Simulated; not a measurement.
# K3Ba: energies, forces and stress near the listed structure

Aim: see how energy, forces, stress and gap of K3Ba answer to further strains and shifts, swapped elements, distortions that keep the symmetry. Nothing is relaxed unless a step says so.

Computed with an electronic-structure code (DFT PBEsol, scalar-relativistic, plane waves, PAW, unless a step's input says otherwise).

## 1. The structure to begin with

Symmetry: Fm-3m, No. 225, cubic system. The conventional cell has a = 10.487 Å, b = 10.487 Å, c = 10.487 Å, α = 90.00°, β = 90.00°, γ = 90.00°.

As a file:

```
CELL_PARAMETERS angstrom
0.00000 5.24363 5.24363
5.24363 0.00000 5.24363
5.24363 5.24363 0.00000
ATOMIC_POSITIONS crystal
K 0.25000 0.25000 0.25000
K 0.75000 0.75000 0.75000
K 0.50000 0.50000 0.50000
Ba 0.00000 0.00000 0.00000
```

The structure comes from the Materials Project (structure only).

## 2. A distortion that keeps the symmetry

Against the listed cell: strain xx, yy, zz, yz, xz, xy = +2.2, +2.2, +2.2, +0.0, +0.0, +0.0 %.

input.yaml reads:

```yaml
crystal:
  lattice:
    - [0.0, 5.3598802549, 5.3598802549]
    - [5.3598802549, 0.0, 5.3598802549]
    - [5.3598802549, 5.3598802549, 0.0]
  atoms:
    - { symbol: K, position: [0.25, 0.25, 0.25] }
    - { symbol: K, position: [0.75, 0.75, 0.75] }
    - { symbol: K, position: [0.5, 0.5, 0.5] }
    - { symbol: Ba, position: [0.0, 0.0, 0.0] }
basis:
  ecutwfc: 420
kpoints:
  mp_grid: { grid: [8, 8, 8] }
hamiltonian:
  xc: pbesol
scf:
  occupations: { method: gaussian, width: 0.1 }
output:
  forces: true
  stress: true
  eigenvalues: true
```

On the command line:

```bash
$ dft run input.yaml --threads 1 --pin off --max-ram 1331MiB --backend cpu --events-out ev --progress --plain --runs-dir out
```

Log, shortened:

```text
Warning: RAYON_NUM_THREADS=1 ignored (pool sized by the plan → 1); use --threads N
[...]
Pseudopotentials: kind: paw
Pseudopotential: K, paw, valence charge 9, recommended cutoff 420 eV (normal), K.paw
Pseudopotential: Ba, paw, valence charge 10, recommended cutoff 420 eV (normal), Ba.paw
Functional definition: PBEsol
[...]
Crystal: 4 atoms, lattice volume = 307.961 Å³
Basis set: ecut = 420 eV, 5985 PW (Γ), exchange–correlation on 108×108×108 points (8 copies of the dense FFT grid, shifted against one another)
Bands: 23, of which v1, the nominal top of the filled ones, is band 19 counted from 1 (18 counted from 0)
Symmetry: 48 space group operations
Space group: Fm-3m (ITA 225), of the structure as read, at distance tolerance 6.8e-5 Å
k-points: 29 of 512
[...]
SCF iter   1: F=—  HF=-10410.109737 eV  |F-HF|=—  |Δ(HF+E_count)|=         —  Δρ=1.48e-3  dr2=8.09e-3  ethr=1.77e-3  ⟨swp⟩=8.7  Hψ=3755  notcnv=0
[...]
SCF iter   7: F=-10410.111169 eV  HF=-10410.111169 eV  |F-HF|=1.28e-8  |Δ(HF+E_count)|=   8.06e-8  Δρ=1.78e-6  dr2=2.93e-8  ethr=2.70e-10  ⟨swp⟩=8.3  Hψ=3165  notcnv=0
[...]
SCF converged after 7 iterations
Free energy (F): -10410.111169 eV
[...]
E sigma→0 (E₀):  -10410.098153 eV
Entropy (-TS):   -0.026031 eV (-6.508 meV/atom)
Fermi energy:    2.213420 eV
[...]
--- Forces (eV/Å), atoms counted from 1 ---
  atom   1  K      0.00000000     0.00000000     0.00000000
  atom   2  K     -0.00000000    -0.00000000    -0.00000000
  atom   3  K      0.00000000     0.00000000     0.00000000
  atom   4  Ba     0.00000000     0.00000000    -0.00000000
[...]
--- Stress (GPa, compression-positive) ---
       -0.465482       0.000000       0.000000
        0.000000      -0.465482      -0.000000
        0.000000      -0.000000      -0.465482
  P = ⅓ Tr σ = -0.4655 GPa (-4.655 kbar)
--- Band table (eV; the first three rows and the last of 29) ---
  k-point 0: bands = ["-29.5254", "-29.4631", "-29.4626", "-27.8299", "-13.0730", "-13.0730", "-13.0730", "-13.0173", "-13.0173", "-13.0173", "-13.0158", "-13.0158", "-13.0158", "-12.9094", "-12.9094", "-12.9094", "-0.0377", "2.7025", "2.7025", "2.7025", "2.8736", "2.8736", "3.6967"]
[...]
```

Run time: 10 s. Hardware: 1 thread of an x86-64 CPU, shared host; peak memory 0.63 GiB.

## 3. Substitution of an element, cell strained: K → Rb, first probe

What differs from the listed cell: Rb takes all sites of K, and lengths are scaled by 1.037 as a first guess of the size; strain xx, yy, zz, yz, xz, xy = +1.7, +1.7, +1.7, +0.0, +0.0, +0.0 %.

input.yaml reads:

```yaml
crystal:
  lattice:
    - [0.0, 5.5306992841, 5.5306992841]
    - [5.5306992841, 0.0, 5.5306992841]
    - [5.5306992841, 5.5306992841, 0.0]
  atoms:
    - { symbol: Rb, position: [0.25, 0.25, 0.25] }
    - { symbol: Rb, position: [0.75, 0.75, 0.75] }
    - { symbol: Rb, position: [0.5, 0.5, 0.5] }
    - { symbol: Ba, position: [0.0, 0.0, 0.0] }
basis:
  ecutwfc: 420
kpoints:
  mp_grid: { grid: [4, 4, 4] }
hamiltonian:
  xc: pbesol
scf:
  occupations: { method: gaussian, width: 0.1 }
output:
  forces: true
  stress: true
  eigenvalues: true
```

On the command line:

```bash
$ dft run input.yaml --threads 1 --pin off --max-ram 1331MiB --backend cpu --events-out ev --progress --plain --runs-dir out
```

Log, shortened:

```text
Warning: RAYON_NUM_THREADS=1 ignored (pool sized by the plan → 1); use --threads N
[...]
[... 1 set-up line as earlier in the session ...]
Pseudopotential: Rb, paw, valence charge 9, recommended cutoff 420 eV (normal), Rb.paw
[... 2 set-up lines as earlier in the session ...]
[...]
Crystal: 4 atoms, lattice volume = 338.353 Å³
Basis set: ecut = 420 eV, 6615 PW (Γ), exchange–correlation on 108×108×108 points (8 copies of the dense FFT grid, shifted against one another)
Bands: 23, of which v1, the nominal top of the filled ones, is band 19 counted from 1 (18 counted from 0)
[... 1 set-up line as earlier in the session ...]
Space group: Fm-3m (ITA 225), of the structure as read, at distance tolerance 7.0e-5 Å
k-points: 8 of 64
[...]
SCF iter   1: F=—  HF=-15512.946996 eV  |F-HF|=—  |Δ(HF+E_count)|=         —  Δρ=1.24e-3  dr2=6.35e-3  ethr=1.77e-3  ⟨swp⟩=9.2  Hψ=1051  notcnv=0
[...]
SCF iter   7: F=-15512.948103 eV  HF=-15512.948103 eV  |F-HF|=3.65e-8  |Δ(HF+E_count)|=   1.04e-7  Δρ=2.16e-6  dr2=5.81e-8  ethr=2.70e-10  ⟨swp⟩=8.5  Hψ=982  notcnv=0
[...]
SCF converged after 7 iterations
Free energy (F): -15512.948103 eV
[...]
E sigma→0 (E₀):  -15512.930236 eV
Entropy (-TS):   -0.035734 eV (-8.934 meV/atom)
Fermi energy:    2.530952 eV
[...]
--- Forces (eV/Å), atoms counted from 1 ---
  atom   1  Rb    -0.00000000     0.00000000     0.00000000
  atom   2  Rb    -0.00000000    -0.00000000     0.00000000
  atom   3  Rb    -0.00000000     0.00000000    -0.00000000
  atom   4  Ba     0.00000000    -0.00000000    -0.00000000
[...]
--- Stress (GPa, compression-positive) ---
       -0.233394       0.000000       0.000000
        0.000000      -0.233394      -0.000000
        0.000000       0.000000      -0.233394
  P = ⅓ Tr σ = -0.2334 GPa (-2.334 kbar)
--- Band table (eV; the first three rows and the last of 8) ---
[... band rows left out ...]
[...]
```

Run time: 4.2 s. Hardware: 1 thread of an x86-64 CPU, shared host; peak memory 0.54 GiB.

## 4. Substitution of an element, cell strained: K → Rb

input.yaml, as its differences from that of step 3:

```diff
@@ -13,3 +13,3 @@
 kpoints:
-  mp_grid: { grid: [4, 4, 4] }
+  mp_grid: { grid: [8, 8, 8] }
 hamiltonian:
```

On the command line:

```bash
$ dft run input.yaml --threads 1 --pin off --max-ram 1331MiB --backend cpu --events-out ev --progress --plain --runs-dir out
```

Log, shortened:

```text
Warning: RAYON_NUM_THREADS=1 ignored (pool sized by the plan → 1); use --threads N
[...]
[... 4 set-up lines as earlier in the session ...]
[...]
Crystal: 4 atoms, lattice volume = 338.353 Å³
Basis set: ecut = 420 eV, 6615 PW (Γ), exchange–correlation on 108×108×108 points (8 copies of the dense FFT grid, shifted against one another)
Bands: 23, of which v1, the nominal top of the filled ones, is band 19 counted from 1 (18 counted from 0)
[... 2 set-up lines as earlier in the session ...]
k-points: 29 of 512
[...]
SCF iter   1: F=—  HF=-15512.959896 eV  |F-HF|=—  |Δ(HF+E_count)|=         —  Δρ=1.21e-3  dr2=5.02e-3  ethr=1.77e-3  ⟨swp⟩=9.1  Hψ=3719  notcnv=0
[...]
SCF iter   7: F=-15512.961854 eV  HF=-15512.961854 eV  |F-HF|=1.00e-8  |Δ(HF+E_count)|=   2.17e-7  Δρ=2.03e-6  dr2=3.77e-8  ethr=2.70e-10  ⟨swp⟩=6.2  Hψ=3734  notcnv=0
[...]
SCF converged after 7 iterations
Free energy (F): -15512.961854 eV
[...]
E sigma→0 (E₀):  -15512.948744 eV
Entropy (-TS):   -0.026221 eV (-6.555 meV/atom)
Fermi energy:    2.528696 eV
[...]
--- Forces (eV/Å), atoms counted from 1 ---
  atom   1  Rb     0.00000000     0.00000000     0.00000000
  atom   2  Rb     0.00000000     0.00000000     0.00000000
  atom   3  Rb    -0.00000000     0.00000000    -0.00000000
  atom   4  Ba     0.00000000     0.00000000     0.00000000
[...]
--- Stress (GPa, compression-positive) ---
       -0.272144       0.000000       0.000000
        0.000000      -0.272144      -0.000000
       -0.000000      -0.000000      -0.272144
  P = ⅓ Tr σ = -0.2721 GPa (-2.721 kbar)
--- Band table (eV; the first three rows and the last of 29) ---
[... band rows left out ...]
[...]
```

Wall time 12 s (1 thread of an x86-64 CPU, shared host); peak memory 0.63 GiB.

## 5. A distortion of lower symmetry

The change: strain xx, yy, zz, yz, xz, xy = -0.6, -0.6, -0.6, -4.0, +4.0, +4.0 %; atoms moved by 0.25 Å root mean square, at most 0.35 Å.

input.yaml reads:

```yaml
crystal:
  lattice:
    - [0.41949032, 5.002422066, 5.002422066]
    - [5.421912386, 0.0, 5.421912386]
    - [5.421912386, 5.421912386, 0.0]
  atoms:
    - { symbol: K, position: [0.3083920445, 0.2305359852, 0.2305359852] }
    - { symbol: K, position: [0.6916079555, 0.7694640148, 0.7694640148] }
    - { symbol: K, position: [0.5, 0.5, 0.5] }
    - { symbol: Ba, position: [0.0, 0.0, 0.0] }
basis:
  ecutwfc: 420
kpoints:
  mp_grid: { grid: [8, 9, 9] }
hamiltonian:
  xc: pbesol
scf:
  occupations: { method: gaussian, width: 0.1 }
output:
  forces: true
  stress: true
  eigenvalues: true
```

On the command line:

```bash
$ dft run input.yaml --threads 1 --pin off --max-ram 1331MiB --backend cpu --events-out ev --progress --plain --runs-dir out
```

Log, shortened:

```text
Warning: crystal.symmetry: narrowed to the stabiliser of the k-point mesh — unitary ops 12 → 4; excluded 8 operations that carry a point of the 8×9×9 mesh (shift [0, 0, 0]) off the mesh (the run samples exactly the mesh kpoints.mp_grid names, as under crystal.symmetry.detect: false, and [...]
Warning: RAYON_NUM_THREADS=1 ignored (pool sized by the plan → 1); use --threads N
[...]
[... 4 set-up lines as earlier in the session ...]
[...]
Crystal: 4 atoms, lattice volume = 281.782 Å³
Basis set: ecut = 420 eV, 5509 PW (Γ), exchange–correlation on 96×108×108 points (8 copies of the dense FFT grid, shifted against one another)
Bands: 23, of which v1, the nominal top of the filled ones, is band 19 counted from 1 (18 counted from 0)
Symmetry: 4 space group operations
k-points: 185 of 648
[...]
SCF iter   1: F=—  HF=-10409.929877 eV  |F-HF|=—  |Δ(HF+E_count)|=         —  Δρ=1.63e-3  dr2=1.12e-2  ethr=1.77e-3  ⟨swp⟩=8.4  Hψ=23903  notcnv=0
[...]
SCF iter   7: F=-10409.929847 eV  HF=-10409.929847 eV  |F-HF|=1.40e-9  |Δ(HF+E_count)|=   2.41e-8  Δρ=2.15e-6  dr2=1.98e-8  ethr=2.70e-10  ⟨swp⟩=8.1  Hψ=21800  notcnv=0
[...]
SCF converged after 7 iterations
Free energy (F): -10409.929847 eV
[...]
E sigma→0 (E₀):  -10409.917147 eV
Entropy (-TS):   -0.025399 eV (-6.350 meV/atom)
Fermi energy:    2.624394 eV
[...]
--- Forces (eV/Å), atoms counted from 1 ---
  atom   1  K      0.24257722    -0.24183803    -0.24183803
  atom   2  K     -0.24257722     0.24183803     0.24183803
  atom   3  K      0.00000000     0.00000000    -0.00000000
  atom   4  Ba     0.00000000     0.00000000    -0.00000000
[...]
--- Stress (GPa, compression-positive) ---
        0.036747      -0.564690      -0.564690
       -0.564690       0.037840       0.565922
       -0.564690       0.565922       0.037840
  P = ⅓ Tr σ = 0.0375 GPa (0.375 kbar)
--- Band table (eV; the first three rows and the last of 185) ---
  k-point 0: bands = ["-29.0413", "-29.0395", "-29.0209", "-27.3045", "-12.7388", "-12.6467", "-12.5899", "-12.5899", "-12.5878", "-12.5878", "-12.5778", "-12.5502", "-12.5501", "-12.3984", "-12.3982", "-12.3476", "0.2726", "2.9528", "2.9534", "3.2939", "3.3026", "3.3028", "4.0061"]
[...]
```

Run time: 55 s. Hardware: 1 thread of an x86-64 CPU, shared host; peak memory 1.1 GiB.

Sizes of the forces (eV/Å): K1 0.42, K2 0.42, K3 0.00, Ba4 0.00.

## 6. A distortion that keeps the symmetry

What differs from the listed cell: strain xx, yy, zz, yz, xz, xy = -2.2, -2.2, -2.2, +0.0, +0.0, +0.0 %.

input.yaml reads:

```yaml
crystal:
  lattice:
    - [0.0, 5.1261717104, 5.1261717104]
    - [5.1261717104, 0.0, 5.1261717104]
    - [5.1261717104, 5.1261717104, 0.0]
  atoms:
    - { symbol: K, position: [0.25, 0.25, 0.25] }
    - { symbol: K, position: [0.75, 0.75, 0.75] }
    - { symbol: K, position: [0.5, 0.5, 0.5] }
    - { symbol: Ba, position: [0.0, 0.0, 0.0] }
basis:
  ecutwfc: 420
kpoints:
  mp_grid: { grid: [8, 8, 8] }
hamiltonian:
  xc: pbesol
scf:
  occupations: { method: gaussian, width: 0.1 }
output:
  forces: true
  stress: true
  eigenvalues: true
```

On the command line:

```bash
$ dft run input.yaml --threads 1 --pin off --max-ram 1331MiB --backend cpu --events-out ev --progress --plain --runs-dir out
```

Log, shortened:

```text
Warning: RAYON_NUM_THREADS=1 ignored (pool sized by the plan → 1); use --threads N
[...]
[... 4 set-up lines as earlier in the session ...]
[...]
Crystal: 4 atoms, lattice volume = 269.407 Å³
Basis set: ecut = 420 eV, 5209 PW (Γ), exchange–correlation on 100×100×100 points (8 copies of the dense FFT grid, shifted against one another)
Bands: 23, of which v1, the nominal top of the filled ones, is band 19 counted from 1 (18 counted from 0)
[... 1 set-up line as earlier in the session ...]
Space group: Fm-3m (ITA 225), of the structure as read, at distance tolerance 6.5e-5 Å
k-points: 29 of 512
[...]
SCF iter   1: F=—  HF=-10410.166096 eV  |F-HF|=—  |Δ(HF+E_count)|=         —  Δρ=1.73e-3  dr2=8.99e-3  ethr=1.77e-3  ⟨swp⟩=8.3  Hψ=3710  notcnv=0
[...]
SCF iter   7: F=-10410.165791 eV  HF=-10410.165791 eV  |F-HF|=6.34e-9  |Δ(HF+E_count)|=   4.12e-8  Δρ=1.59e-6  dr2=1.82e-8  ethr=2.70e-10  ⟨swp⟩=7.8  Hψ=2865  notcnv=0
[...]
SCF converged after 7 iterations
Free energy (F): -10410.165791 eV
[...]
E sigma→0 (E₀):  -10410.152473 eV
Entropy (-TS):   -0.026635 eV (-6.659 meV/atom)
Fermi energy:    2.845610 eV
[...]
--- Forces (eV/Å), atoms counted from 1 ---
  atom   1  K      0.00000000    -0.00000000     0.00000000
  atom   2  K      0.00000000    -0.00000000    -0.00000000
  atom   3  K      0.00000000    -0.00000000     0.00000000
  atom   4  Ba    -0.00000000     0.00000000     0.00000000
[...]
--- Stress (GPa, compression-positive) ---
        0.067251      -0.000000       0.000000
       -0.000000       0.067251      -0.000000
        0.000000      -0.000000       0.067251
  P = ⅓ Tr σ = 0.0673 GPa (0.673 kbar)
--- Band table (eV; the first three rows and the last of 29) ---
[... band rows left out ...]
[...]
```

It took 9.1 s on 1 thread of an x86-64 CPU, shared host; peak memory 0.57 GiB.

## 7. A distortion that keeps the symmetry

What differs from the listed cell: strain xx, yy, zz, yz, xz, xy = -3.0, -3.0, -3.0, +0.0, +0.0, +0.0 %.

input.yaml, as its differences from that of step 6:

```diff
@@ -2,5 +2,5 @@
   lattice:
-    - [0.0, 5.1261717104, 5.1261717104]
-    - [5.1261717104, 0.0, 5.1261717104]
-    - [5.1261717104, 5.1261717104, 0.0]
+    - [0.0, 5.0863725663, 5.0863725663]
+    - [5.0863725663, 0.0, 5.0863725663]
+    - [5.0863725663, 5.0863725663, 0.0]
   atoms:
@@ -22 +22,2 @@
   eigenvalues: true
+  populations: true
```

On the command line:

```bash
$ dft run input.yaml --threads 1 --pin off --max-ram 1331MiB --backend cpu --events-out ev --progress --plain --runs-dir out
```

Log, shortened:

```text
Warning: RAYON_NUM_THREADS=1 ignored (pool sized by the plan → 1); use --threads N
[...]
[... 4 set-up lines as earlier in the session ...]
[...]
Crystal: 4 atoms, lattice volume = 263.181 Å³
Basis set: ecut = 420 eV, 5065 PW (Γ), exchange–correlation on 100×100×100 points (8 copies of the dense FFT grid, shifted against one another)
Bands: 23, of which v1, the nominal top of the filled ones, is band 19 counted from 1 (18 counted from 0)
[... 1 set-up line as earlier in the session ...]
Space group: Fm-3m (ITA 225), of the structure as read, at distance tolerance 6.4e-5 Å
k-points: 29 of 512
[...]
SCF iter   1: F=—  HF=-10410.161780 eV  |F-HF|=—  |Δ(HF+E_count)|=         —  Δρ=1.78e-3  dr2=9.23e-3  ethr=1.77e-3  ⟨swp⟩=8.3  Hψ=3734  notcnv=0
[...]
SCF converged after 7 iterations
Free energy (F): -10410.160843 eV
[...]
E sigma→0 (E₀):  -10410.147511 eV
Entropy (-TS):   -0.026664 eV (-6.666 meV/atom)
Fermi energy:    2.965441 eV
[...]
--- Forces (eV/Å), atoms counted from 1 ---
  atom   1  K     -0.00000000     0.00000000     0.00000000
  atom   2  K      0.00000000    -0.00000000     0.00000000
  atom   3  K      0.00000000    -0.00000000    -0.00000000
  atom   4  Ba    -0.00000000    -0.00000000    -0.00000000
[...]
--- Stress (GPa, compression-positive) ---
        0.189541      -0.000000       0.000000
       -0.000000       0.189541       0.000000
        0.000000       0.000000       0.189541
  P = ⅓ Tr σ = 0.1895 GPa (1.895 kbar)
--- Band table (eV; the first three rows and the last of 29) ---
[... band rows left out ...]
[...]
--- Löwdin populations: 4 sites ---
  site symbol       q [e]
     0      K      9.1763
     1      K      9.1763
     2      K      9.1220
     3     Ba      9.0961
  spilling = 0.011601 (of n_electrons = 37.000000)
```

It took 9.8 s on 1 thread of an x86-64 CPU, shared host; peak memory 0.56 GiB.

Per atom:

```
atom  Löwdin electrons
  K1              9.18
  K2              9.18
  K3              9.12
 Ba4              9.10
```

The Löwdin counts miss 0.43 of the 37 electrons, which the atomic orbitals do not span, so they are no charges.

## 8. A distortion that keeps the symmetry

Against the listed cell: strain xx, yy, zz, yz, xz, xy = -2.2, -2.2, -2.2, +0.0, +0.0, +0.0 %.

input.yaml, as its differences from that of step 7:

```diff
@@ -2,5 +2,5 @@
   lattice:
-    - [0.0, 5.0863725663, 5.0863725663]
-    - [5.0863725663, 0.0, 5.0863725663]
-    - [5.0863725663, 5.0863725663, 0.0]
+    - [0.0, 5.1299471233, 5.1299471233]
+    - [5.1299471233, 0.0, 5.1299471233]
+    - [5.1299471233, 5.1299471233, 0.0]
   atoms:
@@ -13,3 +13,3 @@
 kpoints:
-  mp_grid: { grid: [8, 8, 8] }
+  mp_grid: { grid: [6, 6, 6] }
 hamiltonian:
```

On the command line:

```bash
$ dft run input.yaml --threads 1 --pin off --max-ram 1331MiB --backend cpu --events-out ev --progress --plain --runs-dir out
```

Log, shortened:

```text
Warning: RAYON_NUM_THREADS=1 ignored (pool sized by the plan → 1); use --threads N
[...]
[... 4 set-up lines as earlier in the session ...]
[...]
Crystal: 4 atoms, lattice volume = 270.003 Å³
Basis set: ecut = 420 eV, 5209 PW (Γ), exchange–correlation on 100×100×100 points (8 copies of the dense FFT grid, shifted against one another)
Bands: 23, of which v1, the nominal top of the filled ones, is band 19 counted from 1 (18 counted from 0)
[... 2 set-up lines as earlier in the session ...]
k-points: 16 of 216
[...]
SCF iter   1: F=—  HF=-10410.168907 eV  |F-HF|=—  |Δ(HF+E_count)|=         —  Δρ=1.74e-3  dr2=9.80e-3  ethr=1.77e-3  ⟨swp⟩=7.7  Hψ=1981  notcnv=0
[...]
SCF converged after 7 iterations
Free energy (F): -10410.168923 eV
[...]
E sigma→0 (E₀):  -10410.158358 eV
Entropy (-TS):   -0.021132 eV (-5.283 meV/atom)
Fermi energy:    2.829666 eV
[...]
--- Forces (eV/Å), atoms counted from 1 ---
  atom   1  K      0.00000000     0.00000000    -0.00000000
  atom   2  K      0.00000000     0.00000000    -0.00000000
  atom   3  K      0.00000000    -0.00000000    -0.00000000
  atom   4  Ba    -0.00000000     0.00000000     0.00000000
[...]
--- Stress (GPa, compression-positive) ---
        0.057297       0.000000       0.000000
       -0.000000       0.057297       0.000000
        0.000000       0.000000       0.057297
  P = ⅓ Tr σ = 0.0573 GPa (0.573 kbar)
--- Band table (eV; the first three rows and the last of 16) ---
[... band rows left out ...]
[...]
--- Löwdin populations: 4 sites ---
  site symbol       q [e]
     0      K      9.1724
     1      K      9.1724
     2      K      9.1288
     3     Ba      9.1087
  spilling = 0.011289 (of n_electrons = 37.000000)
```

Wall time 6.7 s (1 thread of an x86-64 CPU, shared host); peak memory 0.52 GiB.

By site:

```
atom  Löwdin electrons
  K1              9.17
  K2              9.17
  K3              9.13
 Ba4              9.11
```

The Löwdin counts miss 0.42 of the 37 electrons, which the atomic orbitals do not span, so they are no charges.

## 9. Results

```
step                                               case  energy (meV/atom)  pressure (GPa)  largest force (eV/Å)  gap on the mesh (eV)
   2               a distortion that keeps the symmetry               +0.0            -0.5                  0.00                  0.00
   4  substitution of an element, cell strained: K → Rb                n/a            -0.3                  0.00                  0.00
   5                     a distortion of lower symmetry             +45.3*             0.0                  0.42                  0.00
   6               a distortion that keeps the symmetry              -13.6             0.1                  0.00                  0.00
   7               a distortion that keeps the symmetry              -12.3             0.2                  0.00                  0.00
   8               a distortion that keeps the symmetry             -15.1*             0.1                  0.00                  0.00
```

Energies are counted from step 2, with the smearing taken to zero; a star marks another k mesh, which can shift energies by itself, so starred rows don't rank against the others. Other atoms or functionals have another zero of energy (n/a). A gap of 0.00 means none on the mesh at this level.

In words: Among the distorted cells of the listed formula and level the largest force, 0.42 eV/Å, comes in step 5, shared by 2 atoms. The pressure is 0.2 GPa in the smallest cell and -0.5 GPa in the largest; between them shape and moved atoms count too. The distorted cells of the listed formula and level show no gap on the mesh.
